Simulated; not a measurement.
# BGeH5 (singlet): one geometry, many settings

Aim: run BGeH5 (singlet) at one geometry under a spread of methods and options, and see what each costs and gives.

Program: an electronic-structure code, Gaussian basis. Level of theory: the settings change from run to run. These are calculated values, not measurements.

16 further runs of the same task are left out: 5 that didn't finish, 11 set aside as unsound or not needed.

### Step 1. What is computed

The geometry is a PBE0/def2-TZVP stationary point (not a proven minimum). No spin-orbit coupling is included. The filled d shell of Ge may be among the frozen orbitals whatever the setting's name suggests; the logs give the count.

7 atoms, charge 0, spin multiplicity 1.

Atoms are counted from 1 here; the program's logs count them from 0.

Bond lengths: Ge1–B2 2.058 Å, Ge1–H3 1.538 Å, Ge1–H4 1.542 Å, Ge1–H5 1.542 Å, B2–H6 1.194 Å, B2–H7 1.195 Å. Angles: B2–Ge1–H3 114.7°, B2–Ge1–H4 109.7°, B2–Ge1–H5 109.7°, H3–Ge1–H4 107.9°, H3–Ge1–H5 107.9°, H4–Ge1–H5 106.6°, Ge1–B2–H6 122.4°, Ge1–B2–H7 119.3°, H6–B2–H7 118.3°.

### Step 2. CCSD(T) on UHF/cc-pVDZ

in.yaml reads:

```yaml
crystal:
  periodic: [false, false, false]
  atoms:
    - {symbol: Ge, position_ang: [0.000000, 0.000848, 0.293017]}
    - {symbol: B, position_ang: [0.000000, 0.007511, -1.764478]}
    - {symbol: H, position_ang: [0.000000, 1.396299, 0.939761]}
    - {symbol: H, position_ang: [1.236205, -0.761722, 0.811362]}
    - {symbol: H, position_ang: [-1.236205, -0.761722, 0.811362]}
    - {symbol: H, position_ang: [0.000000, 1.017939, -2.401105]}
    - {symbol: H, position_ang: [0.000000, -1.032484, -2.352939]}
basis:
  gaussian: {orbitals: cc-pVDZ}
magnetization: {spin_polarized: true, initial_magnetization: 0}
correlation: {method: ccsd_t, electrons: outside_noble_gas}
scf: {omitted_lower_state_checks: [cluster_reference]}
```

Launch:

```console
dft run in.yaml --threads 1 --pin off --events-out ev --progress --plain --max-ram 2393MiB
```

Standard output:

```text
Functional definition: HF
  name "HF"
  cite "Fock, Z. Phys. 61, 126 (1930) doi:10.1007/BF01340294"
  parent pbe
  exchange = exact_x
  correlation = 0
these checks for a lower state are left out or cut short: cluster_reference
672 factors; integrals over basis functions are off by at most 1.0e-3 eV
mean field evaluation 1: about -57221.4895 eV, gradient 8.7e0 eV
mean field evaluation 2: about -57221.5125 eV, gradient 8.8e0 eV
mean field evaluation 4: about -57222.3731 eV, gradient 3.1e-1 eV
mean field evaluation 8: about -57222.3748 eV, gradient 1.0e-4 eV
mean field -57222.37475195 eV, -2102.8834854156 hartree, gradient 3.3e-6 eV, S^2 0.000000; 0 other end points of the search recorded, 0 dependent functions left out
15 core orbitals not correlated: weight in the atoms' cores, before any rotation towards them, 0.999 or more for the frozen orbitals, at most 0.000 for the correlated occupied ones
reference -57222.37475195 eV, -2102.8834854156 hartree; 6, 6 occupied and 45, 45 virtual orbitals, 672 factors
second order -5.04492059 eV of doubles, -0.00000000 eV of singles
cycle   1  -5.94227355 eV  change   -9.0e-1 eV  update   6.7e-2
cycle   2  -6.24628901 eV  change   -3.0e-1 eV  update   2.3e-2
cycle   3  -6.26053521 eV  change   -1.4e-2 eV  update   6.2e-3
cycle   4  -6.25916019 eV  change    1.4e-3 eV  update   2.4e-3
cycle   5  -6.25844106 eV  change    7.2e-4 eV  update   1.0e-3
cycle   6  -6.25825604 eV  change    1.9e-4 eV  update   3.3e-4
cycle   7  -6.25827463 eV  change   -1.9e-5 eV  update   1.0e-4
cycle   8  -6.25831130 eV  change   -3.7e-5 eV  update   2.7e-5
cycle   9  -6.25830702 eV  change    4.3e-6 eV  update   6.2e-6
perturbative correction -0.13253344 eV, -0.0048705142 hartree
Total energy: -57228.76559242 eV, -2103.1183444708 hartree
Checks for a lower state left out: cluster_reference
```

It took 1.7 s on 1 thread of Arm Neoverse V2, shared host.

From the report: ⟨S²⟩ of the determinant 0.000 (pure singlet: 0.00); correlation -6.3908 eV; T1 0.011; largest double amplitude 0.03.

### Step 3. MP2 on UHF/STO-3G

Changes to in.yaml since step 2:

```diff
@@ -11,5 +11,4 @@
 basis:
-  gaussian: {orbitals: cc-pVDZ}
+  gaussian: {orbitals: STO-3G}
 magnetization: {spin_polarized: true, initial_magnetization: 0}
-correlation: {method: ccsd_t, electrons: outside_noble_gas}
-scf: {omitted_lower_state_checks: [cluster_reference]}
+correlation: {method: mp2, electrons: outside_noble_gas}
```

Same command.

Standard output:

```text
Functional definition: HF
  name "HF"
  cite "Fock, Z. Phys. 61, 126 (1930) doi:10.1007/BF01340294"
  parent pbe
  exchange = exact_x
  correlation = 0
309 factors; integrals over basis functions are off by at most 9.6e-5 eV
mean field evaluation 1: about -56571.8975 eV, gradient 8.8e0 eV
mean field evaluation 2: about -56571.9008 eV, gradient 8.8e0 eV
mean field evaluation 4: about -56572.6948 eV, gradient 3.9e-1 eV
mean field evaluation 8: about -56572.6956 eV, gradient 1.3e-6 eV
mean field -56572.69560450 eV, -2079.0082171151 hartree, gradient 1.6e-6 eV, S^2 0.000000; 0 other end points of the search recorded, 0 dependent functions left out
15 core orbitals not correlated, not the lowest: weight in the atoms' cores, before any rotation towards them, 0.874 or more for the frozen orbitals, at most 0.101 for the correlated occupied ones
reference -56572.69560450 eV, -2079.0082171151 hartree; 6, 6 occupied and 7, 7 virtual orbitals, 309 factors
second order -1.91470237 eV of doubles, -0.00000000 eV of singles
Total energy: -56574.61030687 eV, -2079.0785811292 hartree
```

Run time: 0.15 s. Hardware: 1 thread of Arm Neoverse V2, shared host.

From the report: ⟨S²⟩ of the determinant 0.000 (pure singlet: 0.00).

### Step 4. BCCD on RHF/cc-pVDZ

Changes to in.yaml since step 3:

```diff
@@ -11,4 +11,4 @@
 basis:
-  gaussian: {orbitals: STO-3G}
-magnetization: {spin_polarized: true, initial_magnetization: 0}
-correlation: {method: mp2, electrons: outside_noble_gas}
+  gaussian: {orbitals: cc-pVDZ}
+magnetization: {spin_polarized: false}
+correlation: {method: bccd, electrons: valence}
```

The command is unchanged.

Standard output:

```text
Functional definition: HF
  name "HF"
  cite "Fock, Z. Phys. 61, 126 (1930) doi:10.1007/BF01340294"
  parent pbe
  exchange = exact_x
  correlation = 0
672 factors; integrals over basis functions are off by at most 1.0e-3 eV
mean field evaluation 1: about -57221.4895 eV, gradient 1.2e1 eV
mean field evaluation 2: about -57221.5125 eV, gradient 1.2e1 eV
mean field evaluation 4: about -57222.3731 eV, gradient 4.4e-1 eV
mean field evaluation 8: about -57222.3748 eV, gradient 2.1e-4 eV
mean field evaluation 16: about -57222.3748 eV, gradient 1.5e-6 eV
mean field -57222.37475195 eV, -2102.8834854156 hartree, gradient 1.5e-6 eV, S^2 0.000000; 0 other end points of the search recorded, 0 dependent functions left out
10 core orbitals not correlated: weight in the atoms' cores, before any rotation towards them, 1.000 or more for the frozen orbitals, at most 0.000 for the correlated occupied ones
reference -57222.37475195 eV, -2102.8834854156 hartree; 11, 11 occupied and 45, 45 virtual orbitals, 672 factors
second order -5.64889704 eV of doubles, -0.00000000 eV of singles
cycle   1  -6.51446520 eV  change   -8.7e-1 eV  update   7.0e-2
cycle   2  -6.82237078 eV  change   -3.1e-1 eV  update   2.3e-2
cycle   3  -6.83861071 eV  change   -1.6e-2 eV  update   7.4e-3
cycle   4  -6.83503170 eV  change    3.6e-3 eV  update   2.8e-3
cycle   5  -6.83385307 eV  change    1.2e-3 eV  update   1.0e-3
cycle   6  -6.83337153 eV  change    4.8e-4 eV  update   3.6e-4
cycle   7  -6.83336912 eV  change    2.4e-6 eV  update   1.3e-4
cycle   8  -6.83341195 eV  change   -4.3e-5 eV  update   3.3e-5
cycle   9  -6.83341489 eV  change   -2.9e-6 eV  update   8.5e-6
Total energy: -57229.20816685 eV, -2103.1346087811 hartree
```

It took 1.3 s on 1 thread of Arm Neoverse V2, shared host.

From the report: correlation -6.8334 eV; largest double amplitude 0.03.

### Step 5. BCCD on RHF/cc-pVDZ

Changes to in.yaml since step 4:

```diff
@@ -14 +14,3 @@
 correlation: {method: bccd, electrons: valence}
+scf: {lower_state_search: off}
+output: {forces: true}
```

Launched as before.

Standard output:

```text
Functional definition: HF
  name "HF"
  cite "Fock, Z. Phys. 61, 126 (1930) doi:10.1007/BF01340294"
  parent pbe
  exchange = exact_x
  correlation = 0
these checks for a lower state are left out or cut short: starts, cluster_reference, orbital_swaps, neighbouring_geometries, increment
672 factors; integrals over basis functions are off by at most 1.0e-3 eV
mean field evaluation 1: about -57221.4895 eV, gradient 1.2e1 eV
mean field evaluation 2: about -57221.5125 eV, gradient 1.2e1 eV
mean field evaluation 4: about -57222.3731 eV, gradient 4.4e-1 eV
mean field evaluation 8: about -57222.3748 eV, gradient 2.1e-4 eV
mean field -57222.37475195 eV, -2102.8834854156 hartree, gradient 1.5e-6 eV, S^2 0.000000; 0 other end points of the search recorded, 0 dependent functions left out
10 core orbitals not correlated: weight in the atoms' cores, before any rotation towards them, 1.000 or more for the frozen orbitals, at most 0.000 for the correlated occupied ones
reference -57222.37475195 eV, -2102.8834854156 hartree; 11, 11 occupied and 45, 45 virtual orbitals, 672 factors
second order -5.64889704 eV of doubles, -0.00000000 eV of singles
cycle   1  -6.51446520 eV  change   -8.7e-1 eV  update   7.0e-2
cycle   2  -6.82237075 eV  change   -3.1e-1 eV  update   2.3e-2
cycle   3  -6.83861069 eV  change   -1.6e-2 eV  update   7.4e-3
cycle   4  -6.83503171 eV  change    3.6e-3 eV  update   2.8e-3
cycle   5  -6.83385309 eV  change    1.2e-3 eV  update   1.0e-3
cycle   6  -6.83337154 eV  change    4.8e-4 eV  update   3.6e-4
cycle   7  -6.83336909 eV  change    2.4e-6 eV  update   1.3e-4
cycle   8  -6.83341194 eV  change   -4.3e-5 eV  update   3.3e-5
cycle   9  -6.83341487 eV  change   -2.9e-6 eV  update   8.5e-6
cycle  10  -6.83341241 eV  change    2.5e-6 eV  update   1.9e-6
the calculation of the forces begins
Total energy: -57229.20816437 eV, -2103.1346086899 hartree
Atom 0 at     0.000000     0.000848     0.293017 Å, force    -0.000000    -0.036074     0.317626 eV/Å
Atom 1 at     0.000000     0.007511    -1.764478 Å, force     0.000000     0.032538     0.074365 eV/Å
Atom 2 at     0.000000     1.396299     0.939761 Å, force     0.000000     0.031607    -0.001999 eV/Å
Atom 3 at     1.236205    -0.761722     0.811362 Å, force     0.032275    -0.007052     0.006116 eV/Å
Atom 4 at    -1.236205    -0.761722     0.811362 Å, force    -0.032275    -0.007052     0.006116 eV/Å
Atom 5 at     0.000000     1.017939    -2.401105 Å, force     0.000000     0.274997    -0.211719 eV/Å
Atom 6 at     0.000000    -1.032484    -2.352939 Å, force    -0.000000    -0.288964    -0.190506 eV/Å
Dipole moment:     0.000000     0.007831    -0.107858 e Å
Checks for a lower state left out: starts, cluster_reference, orbital_swaps, neighbouring_geometries, increment
```

Run time: 4.4 s. Hardware: 1 thread of Arm Neoverse V2, shared host.

From the report: correlation -6.8334 eV; largest double amplitude 0.03.

### Step 6. HF/6-31G*

Changes to in.yaml since step 5:

```diff
@@ -11,6 +11,7 @@
 basis:
-  gaussian: {orbitals: cc-pVDZ}
+  gaussian: {orbitals: "6-31G*"}
 magnetization: {spin_polarized: false}
-correlation: {method: bccd, electrons: valence}
+hamiltonian: {xc: hf}
+accuracy: high
 scf: {lower_state_search: off}
-output: {forces: true}
+output: {forces: true, orbitals: {seedname: orbitals}}
```

The command is unchanged.

Standard output:

```text
Functional definition: HF
  name "HF"
  cite "Fock, Z. Phys. 61, 126 (1930) doi:10.1007/BF01340294"
  parent pbe
  exchange = exact_x
  correlation = 0
these checks for a lower state are left out or cut short: stability, starts, cluster_reference, orbital_swaps, neighbouring_geometries, increment
1238 factors; integrals over basis functions are off by at most 4.8e-9 eV
mean field evaluation 1: about -57214.4084 eV, gradient 1.2e1 eV
mean field evaluation 2: about -57214.4410 eV, gradient 1.2e1 eV
mean field evaluation 4: about -57215.2505 eV, gradient 1.4e0 eV
mean field evaluation 8: about -57215.2529 eV, gradient 9.7e-4 eV
mean field -57215.25293101 eV, -2102.6217633233 hartree, gradient 2.3e-8 eV, S^2 0.000000; 0 other end points of the search recorded, 0 dependent functions left out
the calculation of the forces begins
reference -57215.25293101 eV, -2102.6217633233 hartree; 21, 21 occupied and 39, 39 virtual orbitals, 1238 factors
Total energy: -57215.25293101 eV, -2102.6217633233 hartree
Atom 0 at     0.000000     0.000848     0.293017 Å, force     0.000000    -0.093605     0.460436 eV/Å
Atom 1 at     0.000000     0.007511    -1.764478 Å, force     0.000000     0.039589    -0.579052 eV/Å
Atom 2 at     0.000000     1.396299     0.939761 Å, force     0.000000     0.047505     0.003198 eV/Å
Atom 3 at     1.236205    -0.761722     0.811362 Å, force     0.045058     0.005541     0.014517 eV/Å
Atom 4 at    -1.236205    -0.761722     0.811362 Å, force    -0.045058     0.005541     0.014517 eV/Å
Atom 5 at     0.000000     1.017939    -2.401105 Å, force     0.000000    -0.160670     0.041771 eV/Å
Atom 6 at     0.000000    -1.032484    -2.352939 Å, force     0.000000     0.156098     0.044612 eV/Å
Dipole moment:     0.000000     0.014138    -0.137502 e Å
Checks for a lower state left out: stability, starts, cluster_reference, orbital_swaps, neighbouring_geometries, increment
```

It took 1.8 s on 1 thread of Arm Neoverse V2, shared host.

### Step 7. MP2 on UHF/6-31G

Changes to in.yaml since step 6:

```diff
@@ -11,7 +11,4 @@
 basis:
-  gaussian: {orbitals: "6-31G*"}
-magnetization: {spin_polarized: false}
-hamiltonian: {xc: hf}
-accuracy: high
-scf: {lower_state_search: off}
-output: {forces: true, orbitals: {seedname: orbitals}}
+  gaussian: {orbitals: 6-31G}
+magnetization: {spin_polarized: true, initial_magnetization: 0}
+correlation: {method: mp2, electrons: outside_noble_gas}
```

Same command.

Standard output:

```text
Functional definition: HF
  name "HF"
  cite "Fock, Z. Phys. 61, 126 (1930) doi:10.1007/BF01340294"
  parent pbe
  exchange = exact_x
  correlation = 0
536 factors; integrals over basis functions are off by at most 4.2e-4 eV
mean field evaluation 1: about -57212.6289 eV, gradient 8.1e0 eV
mean field evaluation 2: about -57212.6277 eV, gradient 8.1e0 eV
mean field evaluation 4: about -57213.2963 eV, gradient 1.0e0 eV
mean field evaluation 8: about -57213.2996 eV, gradient 2.3e-6 eV
mean field -57213.29957857 eV, -2102.5499789451 hartree, gradient 1.6e-6 eV, S^2 0.000000; 0 other end points of the search recorded, 0 dependent functions left out
15 core orbitals not correlated: weight in the atoms' cores, before any rotation towards them, 0.998 or more for the frozen orbitals, at most 0.001 for the correlated occupied ones
reference -57213.29957857 eV, -2102.5499789451 hartree; 6, 6 occupied and 27, 27 virtual orbitals, 536 factors
second order -2.92421014 eV of doubles, -0.00000000 eV of singles
Total energy: -57216.22378871 eV, -2102.6574416855 hartree
```

Wall time 0.51 s (1 thread of Arm Neoverse V2, shared host).

From the report: ⟨S²⟩ of the determinant 0.000 (pure singlet: 0.00).

[end of part 1 of 2]
